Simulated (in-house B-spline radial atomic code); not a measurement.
# At⁶⁹⁺: binding energies from hole states

How much more does a second hole in At⁶⁹⁺ cost because of the first?

Program: in-house B-spline radial atomic code version 1. Level of theory: Dirac-Hartree-Fock, average of configuration, Fermi nucleus, basis-set limit. These are calculated values, not measurements, unless marked.

## (1) The system

| Property | Result |
| --- | --- |
| element | astatine (Z = 85) |
| charge | +69 |
| electrons | 16 |
| configuration | [Ne] 3s2 3p4 |
| Hamiltonian | Dirac-Coulomb |
| nucleus | Fermi, rms radius 5.539 fm |

Outer shells as boxes (Hund's rule):

[Ne] 3s2 3p4
```
[Ne] core
3s [↑↓]
3p [↑↓][↑ ][↑ ]
```

The boxes draw the filling by Hund's rule, which heavy ions in jj coupling don't follow; these runs average over all states of the configuration.

Settings, as recorded:

```ini
Z = 85
electrons = 16.0
configuration = [Ne] 3s2 3p4
hamiltonian = dirac
method = hf
spin_polarised = False
nucleus = fermi
rms_radius = 5.539118752509976
mass_number = 210
atomic_mass = 209.987147423
speed_of_light = 137.035999084
```

The reference is known from an earlier run: -17152.044230 hartree in all. Up to eight levels, counted from the top:

```
orbital  occupation  energy (eV)  <r> (bohr)
  1s1/2           2    -102348.3     0.01528
  2s1/2           2     -23347.7     0.06287
  2p1/2           2     -22698.6     0.05146
  2p3/2           4     -20039.7     0.06041
  3s1/2           2     -9285.52      0.1544
  3p1/2     1.33333     -9045.61      0.1445
  3p3/2     2.66667     -8341.14      0.1580
```

Single holes known from earlier runs (ΔSCF): 1s 102313.1 eV, 2s 23340.6 eV, 2p1/2 22688.8 eV, 2p3/2 20031.8 eV, 3s 9284.69 eV, 3p 8575.08 eV.

## (2) The 2p3/2 and 2p1/2 holes

In configurations, a minus sign after the shell means j = l − 1/2 and a plus sign j = l + 1/2; the count of electrons follows.

Settings: those of step 1 with these lines changed.

```diff
@@ -1,4 +1,4 @@
 Z = 85
-electrons = 16.0
-configuration = [Ne] 3s2 3p4
+electrons = 14.0
+configuration = 1s2 2s2 2p-1 2p+3 3s2 3p4
 hamiltonian = dirac
```

The program writes no log. Results of the run, from its result record (rounded, main fields):

```text
{
  "status": "converged",
  "scf [iteration, energy, orbital gradient]": [
    [1, -15523.6789516, 13.3],
    [2, -15567.0878906, 0.692],
    [3, -15567.1073102, 0.337],
    [4, -15567.1119432, 0.164],
    [5, -15567.1133965, 0.00466],
    [6, -15567.1133973, 1.95e-05],
    [7, -15567.1133973, 2.23e-07]
  ],
  "energy [hartree]": {"total": -15567.1133973, "kinetic": 19141.7875369, "nuclear": -35703.6093702, "coulomb": 1140.72821307, "exact_exchange": -146.019776998},
  "breit [hartree]": {"gaunt": 21.01835, "retardation": -1.862135, "frequency_dependence": -0.4878474},
  "qed [hartree]": {"self_energy": 23.79486, "uehling": -5.362643, "wichmann_kroll": 0.2583195},
  "recoil [hartree]": 0.03114541,
  "total_with_corrections [hartree]": -15529.7233497,
  "orbitals [hartree, bohr; first row names the columns]": [
    ["name", "occ", "eps", "<r>"],
    ["1s1/2", 2.0, -3803.338, 0.015263],
    ["2s1/2", 2.0, -884.64121, 0.062375],
    ["2p1/2", 1.0, -866.31012, 0.051271],
    ["2p3/2", 3.0, -765.60947, 0.059368],
    ["3s1/2", 2.0, -356.1216, 0.15201],
    ["3p1/2", 1.3333, -348.14567, 0.14153],
    ["3p3/2", 2.6667, -321.3265, 0.15532]
  ],
  "sum_r [bohr^k]": {"-1": 420.1188, "1": 1.291569, "2": 0.1846563},
  "energy_minus_base [hartree]": 1584.93083,
  "energy_minus_base_with_corrections [hartree]": 1580.75266
}
```

Run time: 0.22 s. Hardware: 1 thread, shared host.

energy_minus_base is the energy less that of the reference run.

## (3) The 2s and 3s holes

Settings: those of step 2 with these lines changed.

```diff
@@ -2,3 +2,3 @@
 electrons = 14.0
-configuration = 1s2 2s2 2p-1 2p+3 3s2 3p4
+configuration = 1s2 2s1 2p6 3s1 3p4
 hamiltonian = dirac
```

Main fields:

```text
{
  "status": "converged",
  "scf [iteration, energy, orbital gradient]": [
    [1, -15899.0732015, 120.0],
    [2, -15673.6307038, 50.0],
    [3, -15942.0531892, 3.86],
    [4, -15944.4543129, 3.35],
    [5, -15946.0203061, 1.19],
    [6, -15946.3364269, 0.708],
    [7, -15946.3728958, 0.183],
    [8, -15946.3759845, 0.0138],
    [9, -15946.3759874, 0.00129],
    [10, -15946.3759875, 0.00067],
    [11, -15946.3759875, 3.74e-05],
    [12, -15946.3759875, 1.09e-05],
    [13, -15946.3759875, 1.33e-06],
    [14, -15946.3759875, 3.08e-07]
  ],
  "energy [hartree]": {"total": -15946.3759875, "kinetic": 19437.1957235, "nuclear": -36471.1168559, "coulomb": 1244.13135463, "exact_exchange": -156.586209693},
  "breit [hartree]": {"gaunt": 23.48535, "retardation": -2.197137, "frequency_dependence": -0.6395419},
  "qed [hartree]": {"self_energy": 22.14498, "uehling": -4.96888, "wichmann_kroll": 0.2406011},
  "recoil [hartree]": 0.02899106,
  "total_with_corrections [hartree]": -15908.2816191,
  "orbitals [hartree, bohr; first row names the columns]": [
    ["name", "occ", "eps", "<r>"],
    ["1s1/2", 2.0, -3788.4795, 0.015282],
    ["2s1/2", 1.0, -828.39278, 0.059132],
    ["2p1/2", 2.0, -855.49061, 0.051167],
    ["2p3/2", 4.0, -756.51538, 0.060058],
    ["3s1/2", 1.0, -405.36194, 0.15613],
    ["3p1/2", 1.3333, -345.56814, 0.14265],
    ["3p3/2", 2.6667, -318.86883, 0.1559]
  ],
  "sum_r [bohr^k]": {"-1": 429.1421, "1": 1.194329, "2": 0.1628667},
  "energy_minus_base [hartree]": 1205.66824,
  "energy_minus_base_with_corrections [hartree]": 1202.19439
}
```

It took 0.42 s on 1 thread, shared host.

Radial density 4πr²n(r) and radial functions P(r) = rR(r):

```
r (bohr)      4πr²n    2s1/2    3s1/2    3p3/2
 0.00104      14.69   1.0743   0.1743   0.0109
 0.00144      22.94   1.3328   0.2156   0.0198
 0.00201      35.23   1.6335   0.2629   0.0365
 0.00279      51.74   1.9465   0.3109   0.0657
 0.00388      72.38   2.2389   0.3529   0.1174
 0.00540      94.57   2.4362   0.3750   0.2059
 0.00751      112.7   2.4214   0.3555   0.3514
  0.0104      120.2   2.0473   0.2676   0.5740
  0.0145      115.0   1.1385   0.0816   0.8974
  0.0202      107.0  -0.3581  -0.1971   1.2939
  0.0281      112.7  -2.2226  -0.4824   1.6489
  0.0391      127.0  -3.8418  -0.5533   1.7114
  0.0543      114.1  -4.3337  -0.0840   1.1361
  0.0755      67.60  -3.2272   1.0929  -0.2469
   0.105      43.13  -1.1873   2.4928  -1.9525
   0.146      43.15   0.3007   2.9734  -2.8101
   0.203      21.37   0.5454   2.0155  -2.1379
   0.283      2.933   0.2188   0.6914  -0.8356
   0.393    0.07856   0.0328   0.1005  -0.1444
   0.546  0.0002294   0.0015   0.0045  -0.0082
```

Clear maxima of the radial density (full grid of the record): 0.010, 0.039 bohr.

X-ray form factor of the spherical density:

```
sinθ/λ (1/Å)  f (electrons)
           0         14.000
         0.1         13.988
         0.2         13.952
         0.3         13.893
         0.4         13.810
         0.6         13.580
         0.8         13.268
           1         12.887
         1.4         11.965
         1.8         10.923
         2.5          9.111
           4          6.371
           6          4.602
```

## (4) The 1s and 2p1/2 holes

Settings: those of step 3 with these lines changed.

```diff
@@ -2,3 +2,3 @@
 electrons = 14.0
-configuration = 1s2 2s1 2p6 3s1 3p4
+configuration = 1s1 2s2 2p-1 2p+4 3s2 3p4
 hamiltonian = dirac
```

Main fields:

```text
{
  "status": "converged",
  "scf [iteration, energy, orbital gradient]": [
    [1, -12476.6681197, 17.1],
    [2, -12535.1000443, 0.822],
    [3, -12535.1487138, 0.397],
    [4, -12535.1601224, 0.192],
    [5, -12535.1636079, 0.00711],
    [6, -12535.1636116, 1.61e-05],
    [7, -12535.1636116, 1.93e-07]
  ],
  "energy [hartree]": {"total": -12535.1636116, "kinetic": 15123.6567447, "nuclear": -28569.1666714, "coulomb": 1009.72476091, "exact_exchange": -99.3784458855},
  "breit [hartree]": {"gaunt": 9.003803, "retardation": -1.17707, "frequency_dependence": -0.3279218},
  "qed [hartree]": {"self_energy": 14.73612, "uehling": -3.189427, "wichmann_kroll": 0.1534115},
  "recoil [hartree]": 0.02650163,
  "total_with_corrections [hartree]": -12515.9381909,
  "orbitals [hartree, bohr; first row names the columns]": [
    ["name", "occ", "eps", "<r>"],
    ["1s1/2", 1.0, -3844.6759, 0.015239],
    ["2s1/2", 2.0, -890.76817, 0.062008],
    ["2p1/2", 1.0, -874.6215, 0.050795],
    ["2p3/2", 4.0, -770.62474, 0.059327],
    ["3s1/2", 2.0, -357.37964, 0.15149],
    ["3p1/2", 1.3333, -349.86549, 0.14082],
    ["3p3/2", 2.6667, -322.58922, 0.15434]
  ],
  "sum_r [bohr^k]": {"-1": 336.1534, "1": 1.329666, "2": 0.1870235},
  "energy_minus_base [hartree]": 4616.88062,
  "energy_minus_base_with_corrections [hartree]": 4594.53782
}
```

Run time: 0.22 s. Hardware: 1 thread, shared host.

## (5) The 3s and 3p holes

Settings: those of step 4 with these lines changed.

```diff
@@ -2,3 +2,3 @@
 electrons = 14.0
-configuration = 1s1 2s2 2p-1 2p+4 3s2 3p4
+configuration = 1s2 2s2 2p6 3s1 3p3
 hamiltonian = dirac
```

Main fields:

```text
{
  "status": "converged",
  "scf [iteration, energy, orbital gradient]": [
    [1, -16444.4984002, 16.4],
    [2, -16490.4532677, 0.569],
    [3, -16490.5176752, 0.272],
    [4, -16490.5324447, 0.13],
    [5, -16490.5368263, 0.00577],
    [6, -16490.5368344, 4.28e-06],
    [7, -16490.5368344, 1.4e-08]
  ],
  "energy [hartree]": {"total": -16490.5368345, "kinetic": 20234.4991178, "nuclear": -37880.5374725, "coulomb": 1331.49771061, "exact_exchange": -175.996190323},
  "breit [hartree]": {"gaunt": 24.65609, "retardation": -2.244302, "frequency_dependence": -0.6001197},
  "qed [hartree]": {"self_energy": 23.58163, "uehling": -5.294358, "wichmann_kroll": 0.2556624},
  "recoil [hartree]": 0.03064017,
  "total_with_corrections [hartree]": -16450.1515915,
  "orbitals [hartree, bohr; first row names the columns]": [
    ["name", "occ", "eps", "<r>"],
    ["1s1/2", 2.0, -3778.5147, 0.015279],
    ["2s1/2", 2.0, -872.43945, 0.062814],
    ["2p1/2", 2.0, -849.26485, 0.051361],
    ["2p3/2", 4.0, -751.13591, 0.060281],
    ["3s1/2", 1.0, -352.20622, 0.15334],
    ["3p1/2", 1.0, -343.51078, 0.14338],
    ["3p3/2", 2.0, -317.16834, 0.15665]
  ],
  "sum_r [bohr^k]": {"-1": 445.7284, "1": 1.110056, "2": 0.1421369},
  "energy_minus_base [hartree]": 661.507395,
  "energy_minus_base_with_corrections [hartree]": 660.324421
}
```

It took 0.21 s on 1 thread, shared host.

## (6) The 1s and 1s holes

Settings: those of step 5 with these lines changed.

```diff
@@ -2,3 +2,3 @@
 electrons = 14.0
-configuration = 1s2 2s2 2p6 3s1 3p3
+configuration = 2s2 2p6 3s2 3p4
 hamiltonian = dirac
```

Main fields:

```text
{
  "status": "converged",
  "scf [iteration, energy, orbital gradient]": [
    [1, -9495.58506003, 20.6],
    [2, -9571.82632194, 0.704],
    [3, -9571.9173093, 0.338],
    [4, -9571.93833891, 0.162],
    [5, -9571.94464664, 0.00673],
    [6, -9571.94465625, 1.25e-05],
    [7, -9571.94465625, 6.29e-08]
  ],
  "energy [hartree]": {"total": -9571.94465625, "kinetic": 11430.5243443, "nuclear": -21874.1393632, "coulomb": 989.2699053, "exact_exchange": -117.599542744},
  "breit [hartree]": {"gaunt": 4.997543, "retardation": -0.177816, "frequency_dependence": -0.003744828},
  "qed [hartree]": {"self_energy": 5.479129, "uehling": -1.019728, "wichmann_kroll": 0.04910814},
  "recoil [hartree]": 0.02368471,
  "total_with_corrections [hartree]": -9562.59647958,
  "orbitals [hartree, bohr; first row names the columns]": [
    ["name", "occ", "eps", "<r>"],
    ["2s1/2", 2.0, -895.76657, 0.061739],
    ["2p1/2", 2.0, -880.79955, 0.05002],
    ["2p3/2", 4.0, -774.70532, 0.059022],
    ["3s1/2", 2.0, -358.41144, 0.15107],
    ["3p1/2", 1.3333, -351.67902, 0.1404],
    ["3p3/2", 2.6667, -323.47219, 0.15391]
  ],
  "sum_r [bohr^k]": {"-1": 257.3575, "1": 1.359368, "2": 0.1885197},
  "energy_minus_base [hartree]": 7580.09957,
  "energy_minus_base_with_corrections [hartree]": 7547.87953
}
```

It took 0.19 s on 1 thread, shared host.

## (7) Binding energies

| two holes | ΔSCF (eV) | less the two single holes (eV) |
| --- | --- | --- |
| 2p3/2 and 2p1/2 | 43128.2 | 407.62 |
| 2s and 3s | 32807.9 | 182.65 |
| 1s and 2p1/2 | 125631.7 | 629.87 |
| 3s and 3p | 18000.5 | 140.77 |
| 1s and 1s | 206265.0 | 1638.86 |

Two holes cost more than the sum of each, because the second electron leaves a more charged ion. The excess runs from 140.8 eV (3s and 3p) to 1638.9 eV (1s and 1s); it tends to be largest where both holes are compact. Two partly filled shells share a symmetry and can mix in the average, which may lower the energy, in these hole states: 2p3/2 and 2p1/2; 2s and 3s; 1s and 2p1/2; 2p1/2; 2p3/2. Values are for the free ion, measured from the vacuum level.
